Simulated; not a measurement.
# Ti2Ag: a trial structure relaxed, part 2 of 4

The task: take a trial cell of Ti2Ag to zero force and stress.

DFT PBE, scalar-relativistic, plane waves, PAW. Earlier steps stand in the parts before.

## Step 3: Coarse relaxation

Contents of input.yaml:

```yaml
crystal:
  lattice:
    - [2.90351072, 0.0, 0.0]
    - [-1.45175536, 2.51451404, 0.0]
    - [0.0, 0.0, 11.83415282]
  atoms:
    - { symbol: Ti, position: [0.33333333, 0.66666667, 0.62980497] }
    - { symbol: Ti, position: [0.66666667, 0.33333333, 0.12980497] }
    - { symbol: Ti, position: [0.33333333, 0.66666667, 0.87019503] }
    - { symbol: Ti, position: [0.66666667, 0.33333333, 0.37019503] }
    - { symbol: Ag, position: [0.33333333, 0.66666667, 0.25] }
    - { symbol: Ag, position: [0.66666667, 0.33333333, 0.75] }
basis:
  ecutwfc: 420
kpoints:
  mp_grid: { grid: [6, 6, 2] }
hamiltonian:
  xc: pbe
scf:
  occupations: { method: gaussian, width: 0.1 }
  lower_state_search: "off"
output:
  forces: true
  stress: true
  eigenvalues: true
relax:
  adjacent_minimum: "off"
  f_tol: 0.04
  max_steps: 70
  cell: { stress_tol: 0.4 }
```

The run is started by

```
$ dft run input.yaml --threads 1 --pin off --max-ram 2560MiB --backend cpu --events-out ev --progress --plain --runs-dir out
```

Log:

```text
Warning: RAYON_NUM_THREADS=1 ignored (pool sized by the plan → 1); use --threads N
Engine: dft, aarch64-unknown-linux-gnu
Pseudopotentials: kind: paw
Pseudopotential: Ti, paw, valence charge 12, recommended cutoff 420 eV (normal), Ti.paw
Pseudopotential: Ag, paw, valence charge 19, recommended cutoff 420 eV (normal), Ag.paw
Functional definition: PBE
  parameter kappa = 0.804
  parameter beta = 0.06672455060314922
  exchange = pbe_x(kappa = kappa, mu = beta*pi^2/3)
  correlation = pbe_c(beta = beta)
Crystal: 6 atoms, lattice volume = 86.400 Å³
Basis set: ecut = 420 eV, 1707 PW (Γ), exchange–correlation on 40×40×160 points (8 copies of the dense FFT grid, shifted against one another)
Bands: 52, of which v1, the nominal top of the filled ones, is band 43 counted from 1 (42 counted from 0)
Symmetry: 24 space group operations
Space group: P63/mmc (ITA 194), of the structure as read, at distance tolerance 4.4e-5 Å
k-points: 14 of 72
Non-local potential: Ti, projectors of the file, l = 0: 3, l = 1: 2, l = 2: 3, l = 3: 1
Non-local potential: Ag, projectors of the file, l = 0: 3, l = 1: 2, l = 2: 2, l = 3: 1
PAW form: soft (Blöchl's): semilocal exchange-correlation on the pseudo side does not see the compensation charge
PAW one-centre angular grid: Ti, 590 points (default); XC on 64 Gauss nodes
PAW one-centre angular grid: Ag, 590 points (default); XC on 64 Gauss nodes
Initial density: superposition of atomic densities (neutral atoms: chi_scale 0, normalization atom), corrected by the library's trained network
Initial wavefunctions: pseudopotential atomic-orbital guess
Functional: x = pbe(κ = 0.804, μ = 0.2195149727645171), c = pbe(β = 0.06672455060314922)
SCF iter   1: F=—  HF=-25161.758355 eV  |F-HF|=—  |Δ(HF+E_count)|=         —  Δρ=1.74e-2  dr2=3.38e-1  ethr=1.77e-3  ⟨swp⟩=5.4  Hψ=2495  notcnv=0
preconditioner: auto → Kerker (q_TF=auto, 2.726 Å⁻¹)  [metal: Δε(μ)=0.009 eV  Ē_g=6.758 eV  σ=0.100 eV  W_gap=0.05  n_scr=40 (ndim 8)  ℏωp=24.6 eV  f_vac=0.000  D(μ)=12.22/eV (n_scr^D=192)]
SCF iter   2: F=—  HF=-25161.707908 eV  |F-HF|=—  |Δ(HF+E_count)|=   5.04e-2  Δρ=7.40e-3  dr2=8.56e-2  ethr=3.93e-4  ⟨swp⟩=2.0  Hψ=924  notcnv=0  defer=28
SCF iter   3: F=—  HF=-25161.694695 eV  |F-HF|=—  |Δ(HF+E_count)|=   1.32e-2  Δρ=1.78e-3  dr2=8.88e-3  ethr=9.95e-5  ⟨swp⟩=2.0  Hψ=953  notcnv=0  defer=28
SCF iter   4: F=—  HF=-25161.693150 eV  |F-HF|=—  |Δ(HF+E_count)|=   1.55e-3  Δρ=3.65e-4  dr2=3.91e-4  ethr=1.03e-5  ⟨swp⟩=2.3  Hψ=949  notcnv=0  defer=28
SCF iter   5: F=—  HF=-25161.693082 eV  |F-HF|=—  |Δ(HF+E_count)|=   6.83e-5  Δρ=1.48e-4  dr2=3.08e-5  ethr=4.54e-7  ⟨swp⟩=2.2  Hψ=1069  notcnv=0  defer=28
SCF iter   6: F=—  HF=-25161.693017 eV  |F-HF|=—  |Δ(HF+E_count)|=   6.47e-5  Δρ=4.57e-5  dr2=3.07e-6  ethr=3.58e-8  ⟨swp⟩=2.2  Hψ=1153  notcnv=0  defer=28
SCF iter   7: F=—  HF=-25161.693017 eV  |F-HF|=—  |Δ(HF+E_count)|=   5.49e-7  Δρ=1.24e-5  dr2=1.03e-7  ethr=3.57e-9  ⟨swp⟩=2.0  Hψ=830  notcnv=0  defer=28
SCF iter   8: F=-25161.693017 eV  HF=-25161.693017 eV  |F-HF|=3.46e-9  |Δ(HF+E_count)|=  6.11e-10  Δρ=3.32e-6  dr2=8.28e-9  ethr=1.16e-10  ⟨swp⟩=9.2  Hψ=2715  notcnv=0
SCF 1 converged in 8 iterations: F = -25161.693017 eV  dr2 = 8.28e-9
relax step   1: F+E_penalty+E_count = -25161.69301681 eV  Δ(F+E_penalty+E_count) = +0.000e0 eV  max|allowed force component| = 1.277e1 eV/Å  Δτ_max = 0.0000 Å  P = +102.844 GPa  Ω = 86.400 Å³  (8 SCF iters, dr2 threshold 1.00e-7 eV, accepted)
Crystal: 6 atoms, lattice volume = 97.807 Å³
Basis set: ecut = 420 eV, 1877 PW (Γ), exchange–correlation on 40×40×160 points (8 copies of the dense FFT grid, shifted against one another)
Initial density: handed on by an earlier stage of this run
Initial wavefunctions: those handed on with the density
iter 1 solved again at ethr=2.79e-3 eV; its pass at ethr=3.10e-3 eV (dr2=2.40e0 eV) is discarded
SCF iter   1: F=—  HF=-25173.629908 eV  |F-HF|=—  |Δ(HF+E_count)|=         —  Δρ=3.65e-2  dr2=2.40e0  ethr=2.79e-3  ⟨swp⟩=1.0  Hψ=4007  notcnv=0
preconditioner: auto → Kerker (q_TF=auto, 2.670 Å⁻¹)  [metal: Δε(μ)=0.008 eV  Ē_g=5.895 eV  σ=0.100 eV  W_gap=0.05  n_scr=40 (ndim 8)  ℏωp=23.1 eV  f_vac=0.000  D(μ)=13.15/eV (n_scr^D=216)]
SCF iter   2: F=—  HF=-25173.241235 eV  |F-HF|=—  |Δ(HF+E_count)|=   3.89e-1  Δρ=1.76e-2  dr2=8.46e-1  ethr=2.79e-3  ⟨swp⟩=2.1  Hψ=887  notcnv=0
SCF iter   3: F=—  HF=-25173.070388 eV  |F-HF|=—  |Δ(HF+E_count)|=   1.71e-1  Δρ=4.46e-3  dr2=1.14e-1  ethr=9.84e-4  ⟨swp⟩=2.0  Hψ=1005  notcnv=0  defer=29
SCF iter   4: F=—  HF=-25173.049742 eV  |F-HF|=—  |Δ(HF+E_count)|=   2.06e-2  Δρ=1.39e-3  dr2=7.35e-3  ethr=1.33e-4  ⟨swp⟩=2.0  Hψ=835  notcnv=0  defer=29
SCF iter   5: F=—  HF=-25173.048619 eV  |F-HF|=—  |Δ(HF+E_count)|=   1.12e-3  Δρ=4.77e-4  dr2=1.72e-4  ethr=8.54e-6  ⟨swp⟩=2.0  Hψ=918  notcnv=0  defer=29
SCF iter   6: F=—  HF=-25173.048758 eV  |F-HF|=—  |Δ(HF+E_count)|=   1.39e-4  Δρ=1.59e-4  dr2=2.62e-5  ethr=2.00e-7  ⟨swp⟩=2.2  Hψ=1264  notcnv=0  defer=29
SCF iter   7: F=—  HF=-25173.048753 eV  |F-HF|=—  |Δ(HF+E_count)|=   5.46e-6  Δρ=4.55e-5  dr2=2.21e-6  ethr=3.04e-8  ⟨swp⟩=3.0  Hψ=1320  notcnv=0  defer=29
SCF iter   8: F=-25173.048752 eV  HF=-25173.048753 eV  |F-HF|=6.54e-8  |Δ(HF+E_count)|=   3.15e-7  Δρ=1.13e-5  dr2=1.13e-7  ethr=6.98e-10  ⟨swp⟩=10.5  Hψ=3155  notcnv=0
SCF 2 converged in 8 iterations: F = -25173.048752 eV  dr2 = 1.13e-7
relax step   2: F+E_penalty+E_count = -25173.04875245 eV  Δ(F+E_penalty+E_count) = -1.136e1 eV  max|allowed force component| = 5.598e0 eV/Å  Δτ_max = 0.1947 Å  P = +33.791 GPa  Ω = 97.807 Å³  energy of the carried Pulay correction = -5.829e-3 eV  (8 SCF iters, dr2 threshold 6.00e-7 eV, accepted)
Crystal: 6 atoms, lattice volume = 98.714 Å³
Basis set: ecut = 420 eV, 1889 PW (Γ), exchange–correlation on 40×40×160 points (8 copies of the dense FFT grid, shifted against one another)
iter 1 solved again at ethr=2.60e-3 eV; its pass at ethr=3.10e-3 eV (dr2=2.24e0 eV) is discarded
SCF iter   1: F=—  HF=-25177.412599 eV  |F-HF|=—  |Δ(HF+E_count)|=         —  Δρ=2.16e-2  dr2=2.23e0  ethr=2.60e-3  ⟨swp⟩=1.0  Hψ=3532  notcnv=0
preconditioner: auto → Kerker (q_TF=auto, 2.666 Å⁻¹)  [metal: Δε(μ)=0.040 eV  Ē_g=5.001 eV  σ=0.100 eV  W_gap=0.21  n_scr=40 (ndim 8)  ℏωp=23.0 eV  f_vac=0.000  D(μ)=14.54/eV (n_scr^D=254)]
SCF iter   2: F=—  HF=-25177.181174 eV  |F-HF|=—  |Δ(HF+E_count)|=   2.31e-1  Δρ=1.38e-2  dr2=1.13e0  ethr=2.60e-3  ⟨swp⟩=1.8  Hψ=774  notcnv=0
SCF iter   3: F=—  HF=-25176.975732 eV  |F-HF|=—  |Δ(HF+E_count)|=   2.05e-1  Δρ=2.68e-3  dr2=1.06e-2  ethr=1.31e-3  ⟨swp⟩=2.1  Hψ=989  notcnv=0  defer=7
SCF iter   4: F=—  HF=-25176.974309 eV  |F-HF|=—  |Δ(HF+E_count)|=   1.42e-3  Δρ=1.13e-3  dr2=2.81e-3  ethr=1.23e-5  ⟨swp⟩=2.1  Hψ=1086  notcnv=0  defer=7
SCF iter   5: F=—  HF=-25176.973793 eV  |F-HF|=—  |Δ(HF+E_count)|=   5.16e-4  Δρ=3.42e-4  dr2=1.48e-4  ethr=3.27e-6  ⟨swp⟩=2.0  Hψ=931  notcnv=0  defer=7
SCF iter   6: F=—  HF=-25176.973761 eV  |F-HF|=—  |Δ(HF+E_count)|=   3.20e-5  Δρ=1.01e-4  dr2=7.65e-6  ethr=1.72e-7  ⟨swp⟩=2.0  Hψ=1176  notcnv=0  defer=7
SCF iter   7: F=-25176.973759 eV  HF=-25176.973759 eV  |F-HF|=2.39e-7  |Δ(HF+E_count)|=   1.22e-6  Δρ=2.54e-5  dr2=5.06e-7  ethr=6.98e-10  ⟨swp⟩=8.6  Hψ=3622  notcnv=0
the search or the solves at the SCF's close seem to have found levels that the self-consistency loop had missed (the run counts 1). By its estimate they hold under 1e-12 electrons; where the run keeps them, the occupations were computed again with them
SCF 3 converged in 7 iterations: F = -25176.973759 eV  dr2 = 5.06e-7
relax step   3: F+E_penalty+E_count = -25176.97375920 eV  Δ(F+E_penalty+E_count) = -3.925e0 eV  max|allowed force component| = 3.391e0 eV/Å  Δτ_max = 0.1944 Å  P = +16.078 GPa  Ω = 98.714 Å³  energy of the carried Pulay correction = -6.261e-3 eV  (7 SCF iters, dr2 threshold 6.00e-7 eV, accepted)
[... from here on, the SCF cycles and remarks between the steps are left out ...]
relax step   4: F+E_penalty+E_count = -25178.86755402 eV  Δ(F+E_penalty+E_count) = -1.894e0 eV  max|allowed force component| = 1.412e0 eV/Å  Δτ_max = 0.1306 Å  P = +3.936 GPa  Ω = 102.576 Å³  energy of the carried Pulay correction = -8.058e-3 eV  (8 SCF iters, dr2 threshold 6.00e-7 eV, accepted)
relax step   5: F+E_penalty+E_count = -25179.34117711 eV  Δ(F+E_penalty+E_count) = -4.736e-1 eV  max|allowed force component| = 1.444e-1 eV/Å  Δτ_max = 0.0788 Å  P = +0.660 GPa  Ω = 103.761 Å³  energy of the carried Pulay correction = -8.595e-3 eV  (7 SCF iters, dr2 threshold 6.00e-7 eV, accepted)
relax step   6: F+E_penalty+E_count = -25179.36187946 eV  Δ(F+E_penalty+E_count) = -2.070e-2 eV  max|allowed force component| = 1.036e-1 eV/Å  Δτ_max = 0.0050 Å  P = -0.994 GPa  Ω = 104.402 Å³  energy of the carried Pulay correction = -8.883e-3 eV  (6 SCF iters, dr2 threshold 6.00e-7 eV, accepted)
relax step   7: F+E_penalty+E_count = -25179.36650613 eV  Δ(F+E_penalty+E_count) = -4.627e-3 eV  max|allowed force component| = 8.427e-2 eV/Å  Δτ_max = 0.0093 Å  P = +0.361 GPa  Ω = 103.577 Å³  energy of the carried Pulay correction = -8.512e-3 eV  (6 SCF iters, dr2 threshold 6.00e-7 eV, accepted)
relax step   8: F+E_penalty+E_count = -25179.36751956 eV  Δ(F+E_penalty+E_count) = -1.013e-3 eV  max|allowed force component| = 3.909e-4 eV/Å  Δτ_max = 0.0044 Å  P = +0.018 GPa  Ω = 103.797 Å³  energy of the carried Pulay correction = -8.611e-3 eV  (6 SCF iters, dr2 threshold 4.79e-7 eV, accepted)
relax step   9: F+E_penalty+E_count = -25179.43464408 eV  Δ(F+E_penalty+E_count) = -6.712e-2 eV  max|allowed force component| = 1.267e-3 eV/Å  Δτ_max = 0.0000 Å  P = +1.193 GPa  Ω = 103.797 Å³  stress off target by 2.96e0 GPa  SCF on the basis re-selected at this cell (its energy is not comparable with the rows above)  (7 SCF iters)
relax step  10: F+E_penalty+E_count = -25179.44825735 eV  Δ(F+E_penalty+E_count) = -1.361e-2 eV  max|allowed force component| = 1.720e-2 eV/Å  Δτ_max = 0.0032 Å  P = +0.096 GPa  Ω = 104.778 Å³  energy of the carried Pulay correction = -2.349e-4 eV  (6 SCF iters, dr2 threshold 6.00e-7 eV, accepted)
relax step  11: F+E_penalty+E_count = -25179.44894724 eV  Δ(F+E_penalty+E_count) = -6.899e-4 eV  max|allowed force component| = 7.695e-5 eV/Å  Δτ_max = 0.0009 Å  P = +0.088 GPa  Ω = 104.729 Å³  energy of the carried Pulay correction = -2.317e-4 eV  (6 SCF iters, dr2 threshold 6.00e-7 eV, accepted)
iter 1 solved again at ethr=1.18e-7 eV; its pass at ethr=3.10e-3 eV (dr2=1.02e-4 eV) is discarded
SCF iter   1: F=—  HF=-25179.449263 eV  |F-HF|=—  |Δ(HF+E_count)|=         —  Δρ=8.75e-5  dr2=3.09e-7  ethr=1.18e-7  ⟨swp⟩=3.1  Hψ=3976  notcnv=0
preconditioner: auto → Kerker (q_TF=auto, 2.640 Å⁻¹)  [metal: Δε(μ)=0.025 eV  Ē_g=4.445 eV  σ=0.100 eV  W_gap=0.14  n_scr=40 (ndim 8)  ℏωp=22.4 eV  f_vac=0.000  D(μ)=7.23/eV (n_scr^D=80)]
SCF iter   2: F=—  HF=-25179.449156 eV  |F-HF|=—  |Δ(HF+E_count)|=   1.07e-4  Δρ=4.45e-5  dr2=8.38e-8  ethr=3.59e-10  ⟨swp⟩=2.3  Hψ=1141  notcnv=0
iter 3 did not close the SCF: its close was put off for the readings that it lacked (scf_convergence_deferred on its scf_iter line)
SCF iter   3: F=-25179.449162 eV  HF=-25179.449162 eV  |F-HF|=5.42e-9  |Δ(HF+E_count)|=   5.69e-6  Δρ=1.99e-6  dr2=1.29e-9  ethr=9.74e-11  ⟨swp⟩=2.4  Hψ=1108  notcnv=0
iter 4 did not close the SCF: its close was put off for the readings that it lacked (scf_convergence_deferred on its scf_iter line)
SCF iter   4: F=-25179.449162 eV  HF=-25179.449162 eV  |F-HF|=1.56e-10  |Δ(HF+E_count)|=   5.80e-9  Δρ=4.93e-7  dr2=3.83e-10  ethr=1.50e-12  ⟨swp⟩=2.0  Hψ=1213  notcnv=0
iter 5 did not close the SCF: its close was put off for the readings that it lacked (scf_convergence_deferred on its scf_iter line)
SCF iter   5: F=-25179.449162 eV  HF=-25179.449162 eV  |F-HF|=4.37e-11  |Δ(HF+E_count)|=  4.00e-11  Δρ=1.17e-7  dr2=5.62e-11  ethr=1.00e-12  ⟨swp⟩=1.4  Hψ=735  notcnv=0
SCF iter   6: F=-25179.449162 eV  HF=-25179.449162 eV  |F-HF|=1.09e-11  |Δ(HF+E_count)|=  1.09e-11  Δρ=5.45e-8  dr2=9.55e-12  ethr=1.00e-12  ⟨swp⟩=1.6  Hψ=1553  notcnv=0
SCF 12 converged in 6 iterations: F = -25179.449162 eV  dr2 = 9.55e-12
relax step  12: F+E_penalty+E_count = -25179.44916217 eV  Δ(F+E_penalty+E_count) = -2.149e-4 eV  max|allowed force component| = 1.112e-4 eV/Å  Δτ_max = 0.0000 Å  P = +0.081 GPa  Ω = 104.729 Å³  stress off target by 9.60e-2 GPa  SCF on the basis re-selected at this cell (its energy is not comparable with the rows above)  (6 SCF iters)
basis re-selected at this cell: Δ(F+E_penalty+E_count) = -2.149e-4 eV, ΔP = -0.007 GPa vs the last step (what re-selecting the basis moved, of the pressure what is left beyond the Pulay correction that the steps carried, after the strain that the cell walked since its last selection, with what the two solves' SCF thresholds leave and, on support functions, any second-order correction that the steps lacked; it is no measure of the basis error at this ecutwfc). This SCF's stress stands 9.60e-2 GPa from its target on what of the cell is left free (relax.cell.stress_tol is 4.00e-1 GPa) and its largest allowed force component is 1.11e-4 eV/Å (relax.f_tol is 4.00e-2 eV/Å): within both
SCF converged after 6 iterations
Free energy (F): -25179.449162 eV
Harris-Foulkes:  -25179.449162 eV  (|F-HF|=1.09e-11)
Internal energy: -25179.413012 eV  (E = F + TS)
E sigma→0 (E₀):  -25179.431087 eV
Entropy (-TS):   -0.036150 eV (-6.025 meV/atom)
Fermi energy:    14.547023 eV
--- Per-component energies (eV) ---
  E_band       = -1159.287790
  E_kinetic    = 2142.044083
  E_local      = -8467.281851  (includes V_loc(G=0)·N_el)
  E_nonlocal   = 189.948073
  E_hartree    = 3718.179605
  E_xc         = -760.138709
  E_vxc        = -958.302199  (∫ρ·V_xc dr)
  E_paw        = -11991.519498  (= ΣΔE_a)
  E_vpaw       = -1502.055982  (= ΣTr[D̂ρ^β])
  E_aug_tail   = 0.001072  (compensation charges beyond the density's cutoff)
  E_ewald      = -10010.645787
  E_smearing   = -0.036150  (= −TS)
  E_closure    = -0.000000  (closes the sum)
  Σ components = -25179.449162   (vs F -25179.449162, Δ=0.00e0)
--- Forces (eV/Å), atoms counted from 1 ---
  atom   1  Ti    -0.00000000    -0.00000000     0.00011115
  atom   2  Ti     0.00000000     0.00000000     0.00011115
  atom   3  Ti    -0.00000000    -0.00000000    -0.00011115
  atom   4  Ti     0.00000000     0.00000000    -0.00011115
  atom   5  Ag     0.00000000    -0.00000000     0.00000000
  atom   6  Ag    -0.00000000     0.00000000     0.00000000
  max |Σ_I F_I| component: 1.85e-17 eV/Å
--- Stress (GPa, compression-positive) ---
        0.073727       0.000000       0.000000
        0.000000       0.073727       0.000000
        0.000000       0.000000       0.096005
  P = ⅓ Tr σ = 0.0812 GPa (0.812 kbar)
--- Band table (eV; the first three rows and the last of 14) ---
  k-point 0: bands = ["-77.6953", "-77.6953", "-42.3151", "-42.3137", "-42.2140", "-42.2124", "-41.2099", "-41.2097", "-41.0675", "-41.0675", "-41.0675", "-41.0675", "-18.7955", "-18.7931", "-18.3372", "-18.3346", "-18.2805", "-18.2805", "-18.2805", "-18.2805", "-18.2055", "-18.2055", "-18.2055", "-18.2055", "7.6355", "7.9764", "8.7501", "9.1352", "9.1500", "9.8225", "9.8225", "9.8240", "9.8240", "10.6100", "10.6100", "10.6132", "10.6132", "10.9605", "11.5638", "12.5328", "13.9639", "14.5678", "15.2424", "15.2424", "15.3066", "15.3066", "15.3588", "15.4048", "15.4287", "15.4287", "15.4327", "15.4327"]
  k-point 1: bands = ["-77.6953", "-77.6953", "-42.3144", "-42.3144", "-42.2132", "-42.2132", "-41.2098", "-41.2098", "-41.0675", "-41.0675", "-41.0675", "-41.0675", "-18.7943", "-18.7943", "-18.3359", "-18.3359", "-18.2805", "-18.2805", "-18.2805", "-18.2805", "-18.2055", "-18.2055", "-18.2055", "-18.2055", "7.7864", "7.7864", "8.8024", "8.8024", "9.8232", "9.8232", "9.8232", "9.8232", "10.0305", "10.0305", "10.6116", "10.6116", "10.6116", "10.6116", "12.2500", "12.2500", "14.2410", "14.2410", "15.2727", "15.2727", "15.2727", "15.2727", "15.3689", "15.3689", "15.4320", "15.4320", "15.4320", "15.4320"]
  k-point 2: bands = ["-77.6930", "-77.6930", "-42.2901", "-42.2890", "-42.2008", "-42.1997", "-41.2071", "-41.2069", "-41.0940", "-41.0940", "-41.0743", "-41.0743", "-18.7619", "-18.7604", "-18.4505", "-18.4492", "-18.3214", "-18.3209", "-18.3163", "-18.3163", "-18.2927", "-18.2920", "-18.2259", "-18.2258", "8.3656", "8.6301", "9.0815", "9.3496", "9.4844", "9.6870", "9.7032", "9.9446", "10.1724", "10.1739", "10.5334", "10.5347", "10.5963", "11.8016", "11.8580", "12.9930", "14.0437", "14.2579", "14.7547", "14.9178", "15.0047", "15.2332", "15.3159", "15.6488", "15.6507", "15.6549", "15.8149", "15.8711"]
  k-point 13: bands = ["-77.6848", "-77.6848", "-42.1784", "-42.1784", "-42.1781", "-42.1781", "-41.1973", "-41.1973", "-41.1421", "-41.1421", "-41.1419", "-41.1419", "-18.6840", "-18.6840", "-18.6835", "-18.6835", "-18.6580", "-18.6580", "-18.4935", "-18.4935", "-18.3776", "-18.3776", "-18.3771", "-18.3771", "9.4394", "9.4394", "9.5096", "9.5096", "9.7477", "9.7477", "9.8505", "9.8505", "9.9520", "9.9520", "13.0240", "13.0240", "13.6488", "13.6488", "13.7561", "13.7561", "14.3613", "14.3613", "14.4077", "14.4077", "14.6666", "14.6666", "15.0801", "15.0801", "16.6961", "16.6961", "16.7950", "16.7950"]
--- Relaxed structure (10 steps of the walk, 10 accepted, 2 SCFs on fresh bases) ---
  F+E_penalty+E_count = -25179.44916217 eV   max|allowed force component| = 1.112e-4 eV/Å   (the final SCF, on the basis selected at the relaxed cell)
  cell:  # Å, volume = 104.7290 Å³
    - [2.925694309672918, 0.0, 0.0]
    - [-1.462847154836459, 2.5337255958843232, 0.0]
    - [0.0, 0.0, 14.127928257881969]
  atoms:
    - { symbol: Ti, position: [0.33333333333333326, 0.6666666666666665, 0.5781866489037786] }
    - { symbol: Ti, position: [0.6666666666666665, 0.33333333333333326, 0.07818664890377845] }
    - { symbol: Ti, position: [0.33333333333333326, 0.6666666666666665, 0.9218133510962216] }
    - { symbol: Ti, position: [0.6666666666666665, 0.33333333333333326, 0.4218133510962213] }
    - { symbol: Ag, position: [0.33333333333333326, 0.6666666666666665, 0.24999999999999994] }
    - { symbol: Ag, position: [0.6666666666666665, 0.33333333333333326, 0.7499999999999999] }
```

Run time: 41 s. Hardware: 1 thread of Arm Neoverse V2, shared host; peak memory 0.4 GiB.

The steps of the relaxation:

```csv
step,E - E(step 1) (eV/cell),largest force component (eV/Å),pressure (GPa),volume (Å³)
1,0.0000,12.7686,102.84,86.40
2,-11.3557,5.5982,33.79,97.81
3,-15.2807,3.3911,16.08,98.71
4,-17.1745,1.4124,3.94,102.58
5,-17.6482,0.1444,0.66,103.76
6,-17.6689,0.1036,-0.99,104.40
7,-17.6735,0.0843,0.36,103.58
8,-17.6745,0.0004,0.02,103.80
9,-17.7416,0.0013,1.19,103.80
10,-17.7552,0.0172,0.10,104.78
11,-17.7559,0.0001,0.09,104.73
12,-17.7561,0.0001,0.08,104.73
```

Step 1 is the start. Steps 9, 12 each repeat the geometry before them on a plane-wave basis chosen anew, so the energy can jump there without any move.

|  | before | after | change |
| --- | --- | --- | --- |
| a (Å) | 2.904 | 2.926 | +0.8 % |
| b (Å) | 2.904 | 2.926 | +0.8 % |
| c (Å) | 11.834 | 14.128 | +19.4 % |
| volume (Å³/atom) | 14.40 | 17.45 | +21.2 % |
| shortest distance (Å) | 2.198 | 2.781 | +26.5 % |
| space group (0.01 Å) | P6_3/mmc | P6_3/mmc | same |

Forces and stress were held to the start's 24 operations: a distortion of lower symmetry was not tested.

(Part 2 of 4 ends here.)
